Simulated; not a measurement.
# KY3F10: checks on the settings of a gradient run

Aim: follow the field gradients at the nuclei of KY3F10 through further changes. The cell is a measured structure from the Crystallography Open Database (COD). Its positions were relaxed in an earlier run. Planned: a check of width with algorithm with beta with ndim; a check of ecutwfc.

Computed with an electronic-structure code (DFT, PBE, plane-wave PAW, default files, scalar-relativistic, as far as a step names no other, unless a step's input says otherwise).

## (1) The starting structure

The structure is cubic, space group Fm-3m (No. 225). The conventional cell has a = 11.544 Å, b = 11.544 Å, c = 11.544 Å, α = 90.00°, β = 90.00°, γ = 90.00°. K (site symmetry -43m) is surrounded by 4 F at 2.75 Å. Around Y (site symmetry 4mm) lie 8 F at 2.20 to 2.36 Å. F (site symmetry 3m) is surrounded by 3 Y at 2.36 Å and 1 K at 2.75 Å. Around F (site symmetry mm2) lie 2 Y at 2.20 Å.

Structure file:

```
CELL_PARAMETERS angstrom
0.00000 5.77195 5.77195
5.77195 0.00000 5.77195
5.77195 5.77195 0.00000
ATOMIC_POSITIONS crystal
K 0.75000 0.75000 0.75000
K 0.25000 0.25000 0.25000
Y 0.24039 0.75961 0.75961
Y 0.75961 0.24039 0.75961
Y 0.75961 0.24039 0.24039
Y 0.24039 0.75961 0.24039
Y 0.75961 0.75961 0.24039
Y 0.24039 0.24039 0.75961
F 0.88752 0.88752 0.88752
F 0.66256 0.11248 0.11248
F 0.88752 0.88752 0.33744
F 0.11248 0.66256 0.11248
F 0.33744 0.88752 0.88752
F 0.11248 0.11248 0.11248
F 0.88752 0.33744 0.88752
F 0.11248 0.11248 0.66256
F 0.83195 0.50000 0.50000
F 0.83195 0.50000 0.16805
F 0.50000 0.83195 0.16805
F 0.50000 0.83195 0.50000
F 0.16805 0.50000 0.50000
F 0.50000 0.16805 0.50000
F 0.50000 0.16805 0.83195
F 0.16805 0.50000 0.83195
F 0.16805 0.83195 0.50000
F 0.50000 0.50000 0.83195
F 0.50000 0.50000 0.16805
F 0.83195 0.16805 0.50000
```

The earlier run gave: gap on the mesh 7.04 eV, largest force 0.010 eV/Å, pressure 3.0 GPa.

Like atoms gathered into sites:

| site | atoms | first shell | V_zz (10²¹ V/m²) | η | C_Q (MHz) |
| --- | --- | --- | --- | --- | --- |
| K | 1, 2 | 16 F at 2.75–3.20 Å | 0.00 | – | 0 (³⁹K) |
| Y | 3, 4, 5, 6, … | 8 F at 2.20–2.36 Å | 4.17 | 0.00 | – |
| F9 | 9, 10, 11, 12, … | 3 Y at 2.36 Å, 1 K at 2.75 Å | -2.13 | 0.00 | – |
| F17 | 17, 18, 19, 20, … | 2 Y at 2.20 Å, angle 149°; also 2 K at 3.20 Å | 5.19 | 0.31 | – |

Conventions: |V_zz| ≥ |V_yy| ≥ |V_xx|, η = (V_xx − V_yy)/V_zz, C_Q = eQV_zz/h. Q values from Pyykkö, Mol. Phys. 116, 1328 (2018). A dash under C_Q marks elements without a common quadrupolar isotope.

## (2) Settings changed: scf.occupations.width = 0.05, scf.mixing.algorithm = broyden, scf.mixing.beta = 0.9, scf.mixing.ndim = 16

input.yaml

```yaml
crystal:
  lattice:
    - [0.0, 5.77195, 5.77195]
    - [5.77195, 0.0, 5.77195]
    - [5.77195, 5.77195, 0.0]
  atoms:
    - { symbol: K, position: [0.75, 0.75, 0.75] }
    - { symbol: K, position: [0.25, 0.25, 0.25] }
    - { symbol: "Y", position: [0.2403856706, 0.7596143294, 0.7596143294] }
    - { symbol: "Y", position: [0.7596143294, 0.2403856706, 0.7596143294] }
    - { symbol: "Y", position: [0.7596143294, 0.2403856706, 0.2403856706] }
    - { symbol: "Y", position: [0.2403856706, 0.7596143294, 0.2403856706] }
    - { symbol: "Y", position: [0.7596143294, 0.7596143294, 0.2403856706] }
    - { symbol: "Y", position: [0.2403856706, 0.2403856706, 0.7596143294] }
    - { symbol: F, position: [0.8875192912, 0.8875192912, 0.8875192912] }
    - { symbol: F, position: [0.6625578736, 0.1124807088, 0.1124807088] }
    - { symbol: F, position: [0.8875192912, 0.8875192912, 0.3374421264] }
    - { symbol: F, position: [0.1124807088, 0.6625578736, 0.1124807088] }
    - { symbol: F, position: [0.3374421264, 0.8875192912, 0.8875192912] }
    - { symbol: F, position: [0.1124807088, 0.1124807088, 0.1124807088] }
    - { symbol: F, position: [0.8875192912, 0.3374421264, 0.8875192912] }
    - { symbol: F, position: [0.1124807088, 0.1124807088, 0.6625578736] }
    - { symbol: F, position: [0.8319468411, 0.5, 0.5] }
    - { symbol: F, position: [0.8319468411, 0.5, 0.1680531589] }
    - { symbol: F, position: [0.5, 0.8319468411, 0.1680531589] }
    - { symbol: F, position: [0.5, 0.8319468411, 0.5] }
    - { symbol: F, position: [0.1680531589, 0.5, 0.5] }
    - { symbol: F, position: [0.5, 0.1680531589, 0.5] }
    - { symbol: F, position: [0.5, 0.1680531589, 0.8319468411] }
    - { symbol: F, position: [0.1680531589, 0.5, 0.8319468411] }
    - { symbol: F, position: [0.1680531589, 0.8319468411, 0.5] }
    - { symbol: F, position: [0.5, 0.5, 0.8319468411] }
    - { symbol: F, position: [0.5, 0.5, 0.1680531589] }
    - { symbol: F, position: [0.8319468411, 0.1680531589, 0.5] }
kpoints:
  mp_grid: { grid: [3, 3, 3] }
scf:
  occupations: { method: fermi_dirac, width: 0.05 }
  mixing: { algorithm: broyden, beta: 0.9, ndim: 16 }
hamiltonian:
  xc: pbe
  pseudopotentials: { kind: paw }
output:
  forces: true
  stress: true
  populations: true
  efg: { quadrupole_moments_barn: { K: 0.0603 }, contact_densities: true }
  write_density: true
  write_potential: true
  elf: true
  volumetric_format: npy
```

On the command line:

```
> dft run input.yaml --threads 1 --pin off --max-ram 3072MiB --backend cpu --events-out ev --progress --plain --runs-dir out
```

The program printed:

```text
Warning: RAYON_NUM_THREADS=1 ignored (pool sized by the plan → 1); use --threads N
Y: output.efg is read without spin–orbit coupling, which moves field gradients at and beside such atoms by some per cent and up to a factor of two; PAW files take it under magnetization.noncollinear and magnetization.spin_orbit
Engine: dft, aarch64-unknown-linux-gnu
Pseudopotentials: kind: paw
Pseudopotential: K, paw, valence charge 9, recommended cutoff 420 eV (normal), K.paw
Pseudopotential: Y, paw, valence charge 11, recommended cutoff 420 eV (normal), Y.paw
Pseudopotential: F, paw, valence charge 7, recommended cutoff 420 eV (normal), F.paw
Functional definition: PBE
  parameter kappa = 0.804
  parameter beta = 0.06672455060314922
  exchange = pbe_x(kappa = kappa, mu = beta*pi^2/3)
  correlation = pbe_c(beta = beta)
Crystal: 28 atoms, lattice volume = 384.590 Å³
Basis set: ecut = 420 eV, 7631 PW (Γ), exchange–correlation on 120×120×120 points (8 copies of the dense FFT grid, shifted against one another)
Bands: 140, of which v1, the nominal top of the filled ones, is band 112 counted from 1 (111 counted from 0)
Symmetry: 48 space group operations
Space group: Fm-3m (ITA 225), of the structure as read, at distance tolerance 7.3e-5 Å
k-points: 4 of 27
Non-local potential: K, projectors of the file, l = 0: 3, l = 1: 2, l = 2: 2
Non-local potential: Y, projectors of the file, l = 0: 3, l = 1: 2, l = 2: 2, l = 3: 1
Non-local potential: F, projectors of the file, l = 0: 2, l = 1: 2, l = 2: 1
PAW form: soft (Blöchl's): semilocal exchange-correlation on the pseudo side does not see the compensation charge
PAW one-centre angular grid: K, 110 points (default); XC on 64 Gauss nodes
PAW one-centre angular grid: Y, 590 points (default); XC on 64 Gauss nodes
PAW one-centre angular grid: F, 110 points (default); XC on 64 Gauss nodes
Initial density: superposition of atomic densities (neutral atoms: chi_scale 0, normalization atom), corrected by the library's trained network
Initial wavefunctions: pseudopotential atomic-orbital guess
Functional: x = pbe(κ = 0.804, μ = 0.2195149727645171), c = pbe(β = 0.06672455060314922)
SCF iter   1: F=—  HF=-42390.342526 eV  |F-HF|=—  |Δ(HF+E_count)|=         —  Δρ=1.48e-3  dr2=4.76e-3  ethr=1.77e-3  ⟨swp⟩=6.0  Hψ=2210  notcnv=0  defer=4
preconditioner: auto → Resta (q_TF=auto, 2.493 Å⁻¹)  ε∞=3.4  [insulator: Δε(μ)=7.018 eV  Ē_g=17.893 eV  σ=0.050 eV  W_gap=1.00  n_scr=112 (ndim 16)  ℏωp=27.6 eV  f_vac=0.066  D(μ)=0.00/eV (n_scr^D=0)  ε∞_Penn≈3.4]
SCF iter   2: F=—  HF=-42390.350681 eV  |F-HF|=—  |Δ(HF+E_count)|=   8.15e-3  Δρ=5.13e-4  dr2=7.26e-4  ethr=2.12e-6  ⟨swp⟩=2.2  Hψ=1106  notcnv=0  defer=32  κ⁻¹=1.0e0(r=1)
SCF iter   3: F=—  HF=-42390.351135 eV  |F-HF|=—  |Δ(HF+E_count)|=   4.54e-4  Δρ=4.07e-4  dr2=4.04e-4  ethr=3.24e-7  ⟨swp⟩=2.0  Hψ=887  notcnv=0  defer=32  κ⁻¹=2.6e-1(r=2)
SCF iter   4: F=—  HF=-42390.351125 eV  |F-HF|=—  |Δ(HF+E_count)|=   1.01e-5  Δρ=8.40e-5  dr2=2.72e-5  ethr=1.80e-7  ⟨swp⟩=2.0  Hψ=858  notcnv=0  defer=32  κ⁻¹=1.4e-2(r=3)
SCF iter   5: F=—  HF=-42390.350901 eV  |F-HF|=—  |Δ(HF+E_count)|=   2.23e-4  Δρ=1.77e-5  dr2=1.59e-6  ethr=1.22e-8  ⟨swp⟩=2.0  Hψ=861  notcnv=0  defer=32  κ⁻¹=1.1e-3(r=4)
SCF iter   6: F=—  HF=-42390.350904 eV  |F-HF|=—  |Δ(HF+E_count)|=   2.71e-6  Δρ=1.69e-5  dr2=6.93e-7  ethr=7.08e-10  ⟨swp⟩=2.0  Hψ=884  notcnv=0  defer=32  κ⁻¹=4.4e-4(r=5)
SCF iter   7: F=-42390.350904 eV  HF=-42390.350904 eV  |F-HF|=5.90e-8  |Δ(HF+E_count)|=   9.88e-8  Δρ=3.71e-6  dr2=5.25e-8  ethr=4.46e-11  ⟨swp⟩=12.5  Hψ=4344  notcnv=0
SCF 1 converged in 7 iterations: F = -42390.350904 eV  dr2 = 5.25e-8
SCF converged after 7 iterations
Stability not checked: this state was not tested for a lower state beside it, because the mixer in use, unlike msr1, does not test its closes by its own steps (another_mixer; see scf.mixing.algorithm and scf.lower_state_search)
Free energy (F): -42390.350904 eV
Harris-Foulkes:  -42390.350904 eV  (|F-HF|=5.90e-8)
Internal energy: -42390.350904 eV  (E = F + TS)
E sigma→0 (E₀):  -42390.350904 eV
Fermi energy:    7.467708 eV
--- Per-component energies (eV) ---
  E_band       = -1438.433534
  E_kinetic    = 6486.268719
  E_local      = -15994.349365  (includes V_loc(G=0)·N_el)
  E_nonlocal   = 1788.933206
  E_hartree    = 5785.458085
  E_xc         = -2922.543292
  E_vxc        = -3590.583452  (∫ρ·V_xc dr)
  E_paw        = -22527.575791  (= ΣΔE_a)
  E_vpaw       = -1699.655728  (= ΣTr[D̂ρ^β])
  E_aug_tail   = 0.041569  (compensation charges beyond the density's cutoff)
  E_ewald      = -15006.584034
  E_smearing   = -0.000000  (= −TS)
  E_closure    = 0.000000  (closes the sum)
  Σ components = -42390.350904   (vs F -42390.350904, Δ=0.00e0)
--- Forces (eV/Å), atoms counted from 1 ---
  atom   1  K     -0.00000000     0.00000000     0.00000000
  atom   2  K      0.00000000    -0.00000000     0.00000000
  atom   3  Y      0.01011763    -0.00000000    -0.00000000
  atom   4  Y     -0.00000000     0.01011763     0.00000000
  atom   5  Y     -0.01011763     0.00000000     0.00000000
  atom   6  Y     -0.00000000    -0.01011763    -0.00000000
  atom   7  Y      0.00000000     0.00000000     0.01011763
  atom   8  Y     -0.00000000    -0.00000000    -0.01011763
  atom   9  F      0.00204241     0.00204241     0.00204241
  atom  10  F     -0.00204241     0.00204241     0.00204241
  atom  11  F     -0.00204241    -0.00204241     0.00204241
  atom  12  F      0.00204241    -0.00204241     0.00204241
  atom  13  F      0.00204241    -0.00204241    -0.00204241
  atom  14  F     -0.00204241    -0.00204241    -0.00204241
  atom  15  F     -0.00204241     0.00204241    -0.00204241
  atom  16  F      0.00204241     0.00204241    -0.00204241
  atom  17  F     -0.00000000     0.00165033     0.00165033
  atom  18  F     -0.00165033    -0.00000000     0.00165033
  atom  19  F      0.00000000    -0.00165033     0.00165033
  atom  20  F      0.00165033     0.00000000     0.00165033
  atom  21  F      0.00000000    -0.00165033    -0.00165033
  atom  22  F     -0.00165033    -0.00000000    -0.00165033
  atom  23  F      0.00000000     0.00165033    -0.00165033
  atom  24  F      0.00165033     0.00000000    -0.00165033
  atom  25  F      0.00165033    -0.00165033     0.00000000
  atom  26  F      0.00165033     0.00165033     0.00000000
  atom  27  F     -0.00165033    -0.00165033     0.00000000
  atom  28  F     -0.00165033     0.00165033     0.00000000
  max |Σ_I F_I| component: 4.72e-18 eV/Å
--- Stress (GPa, compression-positive) ---
        2.965569      -0.000000      -0.000000
        0.000000       2.965569      -0.000000
       -0.000000      -0.000000       2.965569
  P = ⅓ Tr σ = 2.9656 GPa (29.656 kbar)
--- PAW observables at the nuclei: V_zz in 10²¹ V/m², potentials from the cell's mean, atoms counted from 1 ---
  atom   1  K  V_zz =    +0.000000   η = 0.0000   by run symmetry: forbidden   C_q = +0.0000 MHz
            electrostatic potential = -2067.369192 V   contact ρ = 34766.167155 e/Å³
  atom   2  K  V_zz =    +0.000000   η = 0.0000   by run symmetry: forbidden   C_q = +0.0000 MHz
            electrostatic potential = -2067.369192 V   contact ρ = 34766.167155 e/Å³
  atom   3  Y  V_zz =    +4.169030   η = 0.0000   by run symmetry: allowed
            electrostatic potential = -5712.481548 V   contact ρ = 443889.071829 e/Å³
  atom   4  Y  V_zz =    +4.169030   η = 0.0000   by run symmetry: allowed
            electrostatic potential = -5712.481548 V   contact ρ = 443889.071829 e/Å³
  atom   5  Y  V_zz =    +4.169030   η = 0.0000   by run symmetry: allowed
            electrostatic potential = -5712.481548 V   contact ρ = 443889.071829 e/Å³
  atom   6  Y  V_zz =    +4.169030   η = 0.0000   by run symmetry: allowed
            electrostatic potential = -5712.481548 V   contact ρ = 443889.071829 e/Å³
  atom   7  Y  V_zz =    +4.169030   η = 0.0000   by run symmetry: allowed
            electrostatic potential = -5712.481548 V   contact ρ = 443889.071829 e/Å³
  atom   8  Y  V_zz =    +4.169030   η = 0.0000   by run symmetry: allowed
            electrostatic potential = -5712.481548 V   contact ρ = 443889.071829 e/Å³
  atom   9  F  V_zz =    -2.130145   η = 0.0000   by run symmetry: allowed
            electrostatic potential = -738.276552 V   contact ρ = 3126.640967 e/Å³
  atom  10  F  V_zz =    -2.130145   η = 0.0000   by run symmetry: allowed
            electrostatic potential = -738.276552 V   contact ρ = 3126.640967 e/Å³
  atom  11  F  V_zz =    -2.130145   η = 0.0000   by run symmetry: allowed
            electrostatic potential = -738.276552 V   contact ρ = 3126.640967 e/Å³
  atom  12  F  V_zz =    -2.130145   η = 0.0000   by run symmetry: allowed
            electrostatic potential = -738.276552 V   contact ρ = 3126.640967 e/Å³
  atom  13  F  V_zz =    -2.130145   η = 0.0000   by run symmetry: allowed
            electrostatic potential = -738.276552 V   contact ρ = 3126.640967 e/Å³
  atom  14  F  V_zz =    -2.130145   η = 0.0000   by run symmetry: allowed
            electrostatic potential = -738.276552 V   contact ρ = 3126.640967 e/Å³
  atom  15  F  V_zz =    -2.130145   η = 0.0000   by run symmetry: allowed
            electrostatic potential = -738.276552 V   contact ρ = 3126.640967 e/Å³
  atom  16  F  V_zz =    -2.130145   η = 0.0000   by run symmetry: allowed
            electrostatic potential = -738.276552 V   contact ρ = 3126.640967 e/Å³
  atom  17  F  V_zz =    +5.191905   η = 0.3077   by run symmetry: allowed
            electrostatic potential = -738.915297 V   contact ρ = 3126.819328 e/Å³
  atom  18  F  V_zz =    +5.191905   η = 0.3077   by run symmetry: allowed
            electrostatic potential = -738.915297 V   contact ρ = 3126.819328 e/Å³
  atom  19  F  V_zz =    +5.191905   η = 0.3077   by run symmetry: allowed
            electrostatic potential = -738.915297 V   contact ρ = 3126.819328 e/Å³
  atom  20  F  V_zz =    +5.191905   η = 0.3077   by run symmetry: allowed
            electrostatic potential = -738.915297 V   contact ρ = 3126.819328 e/Å³
  atom  21  F  V_zz =    +5.191905   η = 0.3077   by run symmetry: allowed
            electrostatic potential = -738.915297 V   contact ρ = 3126.819328 e/Å³
  atom  22  F  V_zz =    +5.191905   η = 0.3077   by run symmetry: allowed
            electrostatic potential = -738.915297 V   contact ρ = 3126.819328 e/Å³
  atom  23  F  V_zz =    +5.191905   η = 0.3077   by run symmetry: allowed
            electrostatic potential = -738.915297 V   contact ρ = 3126.819328 e/Å³
  atom  24  F  V_zz =    +5.191905   η = 0.3077   by run symmetry: allowed
            electrostatic potential = -738.915297 V   contact ρ = 3126.819328 e/Å³
  atom  25  F  V_zz =    +5.191905   η = 0.3077   by run symmetry: allowed
            electrostatic potential = -738.915297 V   contact ρ = 3126.819328 e/Å³
  atom  26  F  V_zz =    +5.191905   η = 0.3077   by run symmetry: allowed
            electrostatic potential = -738.915297 V   contact ρ = 3126.819328 e/Å³
  atom  27  F  V_zz =    +5.191905   η = 0.3077   by run symmetry: allowed
            electrostatic potential = -738.915297 V   contact ρ = 3126.819328 e/Å³
  atom  28  F  V_zz =    +5.191905   η = 0.3077   by run symmetry: allowed
            electrostatic potential = -738.915297 V   contact ρ = 3126.819328 e/Å³
--- Band table (eV) ---
  k-point 0: bands = ["-34.6317", "-34.6095", "-34.6095", "-34.6095", "-34.5986", "-34.5986", "-21.8058", "-21.8045", "-17.3910", "-17.2879", "-17.2879", "-17.2879", "-17.1671", "-17.1671", "-17.1671", "-16.3748", "-16.2661", "-16.2661", "-16.2661", "-16.1621", "-16.1621", "-16.1621", "-16.0996", "-16.0996", "-16.0996", "-16.0956", "-15.9696", "-15.9696", "-14.6720", "-14.6720", "-14.6720", "-14.6647", "-14.6647", "-14.6647", "-14.3738", "-14.3738", "-13.8839", "-13.8839", "-13.8839", "-13.3449", "-13.1968", "-13.1968", "-13.1968", "-13.1937", "-13.1937", "-13.1937", "-5.3145", "-5.3145", "-5.3145", "-5.3038", "-5.3038", "-5.3038", "0.8033", "1.0137", "1.0137", "1.2343", "1.2343", "1.2343", "1.2394", "1.2394", "1.2394", "1.4188", "1.4188", "1.4188", "1.4573", "1.6376", "1.6376", "1.6376", "1.8888", "2.0086", "2.0086", "2.0086", "2.0571", "2.0571", "2.0635", "2.0635", "2.0635", "2.1243", "2.1243", "2.1243", "2.1808", "2.2177", "2.2177", "2.6335", "2.6335", "2.6335", "2.7124", "2.7124", "2.7124", "2.8095", "2.8095", "2.8095", "2.9718", "2.9718", "2.9718", "3.0512", "3.0512", "3.1887", "3.2900", "3.2900", "3.2900", "3.5546", "3.5546", "3.5546", "3.6595", "3.6595", "3.7922", "3.7922", "3.7922", "3.8566", "3.8566", "3.8566", "10.9014", "11.8502", "11.8502", "11.8502", "12.0647", "12.0647", "12.2111", "12.6801", "12.6801", "12.6801", "12.9530", "12.9530", "13.0489", "13.0533", "13.0533", "13.2649", "13.2649", "13.2649", "13.5361", "13.5361", "13.5361", "13.7439", "14.0101", "14.0101", "14.0101", "14.3917", "14.3917", "14.3917"]
[... 3 lines left out ...]
--- Löwdin populations: 28 sites ---
  site symbol       q [e]
     0      K      8.1642
     1      K      8.1642
     2      Y      9.6028
     3      Y      9.6028
     4      Y      9.6028
     5      Y      9.6028
     6      Y      9.6028
     7      Y      9.6028
     8      F      7.4837
     9      F      7.4837
    10      F      7.4837
    11      F      7.4837
    12      F      7.4837
    13      F      7.4837
    14      F      7.4837
    15      F      7.4837
    16      F      7.4662
    17      F      7.4662
    18      F      7.4662
    19      F      7.4662
    20      F      7.4662
    21      F      7.4662
    22      F      7.4662
    23      F      7.4662
    24      F      7.4662
    25      F      7.4662
    26      F      7.4662
    27      F      7.4662
  spilling = 0.002639 (of n_electrons = 224.000000)
```

It took 30 s on 1 thread of Arm Neoverse V1, shared host; peak memory 0.79 GiB.

State: gap on the mesh 7.04 eV, largest force 0.010 eV/Å, pressure 3.0 GPa.

What changed since step 1 (V_zz in 10²¹ V/m²):

| site | atoms | V_zz, PBE relaxed | V_zz, new settings | η, PBE relaxed | η, new settings |
| --- | --- | --- | --- | --- | --- |
| K | 1, 2 | 0.00 | 0.00 | – | – |
| Y | 3, 4, 5, … | 4.17 | 4.17 | 0.00 | 0.00 |
| F9 | 9, 10, 11, … | -2.13 | -2.13 | 0.00 | 0.00 |
| F17 | 17, 18, 19, … | 5.19 | 5.19 | 0.31 | 0.31 |

The sizes of the gradients above 0.15 moved by less than 0.1 % at any site. The free energy stayed within 0.1 meV/atom.

Density in a lattice plane of the grid's cell (edges 8.16 and 8.16 Å, at 0.240 of the third edge), which holds K and Y.

Values in e/Å³, 12 rows by 12 columns:
```
0.40 0.16 0.34 0.12 0.13 0.40 0.18 0.09 0.31 0.20 0.34 1.48
0.36 0.36 2.59 2.31 0.33 1.62 2.35 0.30 1.92 2.82 0.49 0.34
0.13 0.16 2.33 3.32 1.80 0.41 1.66 0.49 1.38 3.35 2.82 0.20
0.28 0.34 0.27 1.78 1.52 0.17 0.13 0.13 0.15 1.38 1.92 0.31
0.14 0.41 0.17 0.08 0.25 0.51 0.18 0.04 0.13 0.49 0.30 0.09
0.03 0.08 0.08 0.03 0.12 1.57 2.38 0.18 0.13 1.66 2.35 0.18
0.04 0.07 0.19 0.09 0.03 0.29 1.57 0.51 0.17 0.41 1.62 0.40
0.03 0.16 1.80 2.12 0.25 0.03 0.12 0.25 1.52 1.80 0.33 0.13
0.04 0.07 1.62 4.16 2.12 0.09 0.03 0.08 1.78 3.32 2.31 0.12
0.17 0.10 0.15 1.62 1.80 0.19 0.08 0.17 0.27 2.33 2.59 0.34
0.26 0.47 0.10 0.07 0.16 0.07 0.08 0.41 0.34 0.16 0.36 0.16
0.12 0.26 0.17 0.04 0.03 0.04 0.03 0.14 0.28 0.13 0.36 0.40
```
Columns run along the first of these edges and rows up along the second, over one cell in 12 and 12 even steps from the bottom left corner. Atoms in the plane (fractional): K at (0.25, 0.25), Y at (0.76, 0.76), Y at (0.76, 0.24), Y at (0.24, 0.76).

ELF in the same plane.

Ten even steps from ' ' (0.01) to '@' (0.88):
```
--              ..--==::              ..**%%%%##
##..  --++==..  ::**%%##++..  ::====::  --##%%%%
**..::%%@@@@@@==..**@@@@%%++  ++@@@@@@##..::**##
::  ..%%@@##%%@@==::%%@@@@%%::==@@%%##@@%%....::
      ++@@##==%%@@----%%@@%%++::%%@@++**@@##..  
----::..**@@@@@@@@++  --**##++..--%%@@@@@@@@::  
++##**--  ==%%%%##--      ....    ..++%%%%##::..
--**##**::    ......::--..      ..--::::....    
  --++++--      ..++%%%%##--    --##%%%%++::    
    ......      ::**@@@@@@%%--  ::##@@@@@@##--  
                  ==%%@@@@%%++..  --##@@@@@@**::
    ..++****==..  ..++##%%%%==......::++%%%%##--
    ==%%@@@@@@%%--    ::==--..--%%@@##--..----::
    --@@@@@@@@@@@@--          ++@@@@@@@@++      
      **@@@@**%%@@%%..        ==@@%%==##@@++    
....  ..##@@@@@@@@@@--    ..    ++@@%%##@@%%::  
--++--    ++@@@@@@%%--  ..====::..==@@@@@@%%::..
++####==..  ::**##++..  ..++##**==  ..--==--  ..
::**##**--                --**##**::    ....    
  ..====::                  ::====::  ..++##**::
```
Columns run along the first of these edges and rows up along the second, over one cell in 24 and 20 even steps from the bottom left corner. Atoms in the plane (fractional): K at (0.25, 0.25), Y at (0.76, 0.76), Y at (0.76, 0.24), Y at (0.24, 0.76).

Both are smooth fields of the valence electrons: close to the nuclei they are not physical.

Outside the cores ELF peaks at 0.83 in the shell around F, 0.5 Å from F.

(Continued in part 2 of 2.)
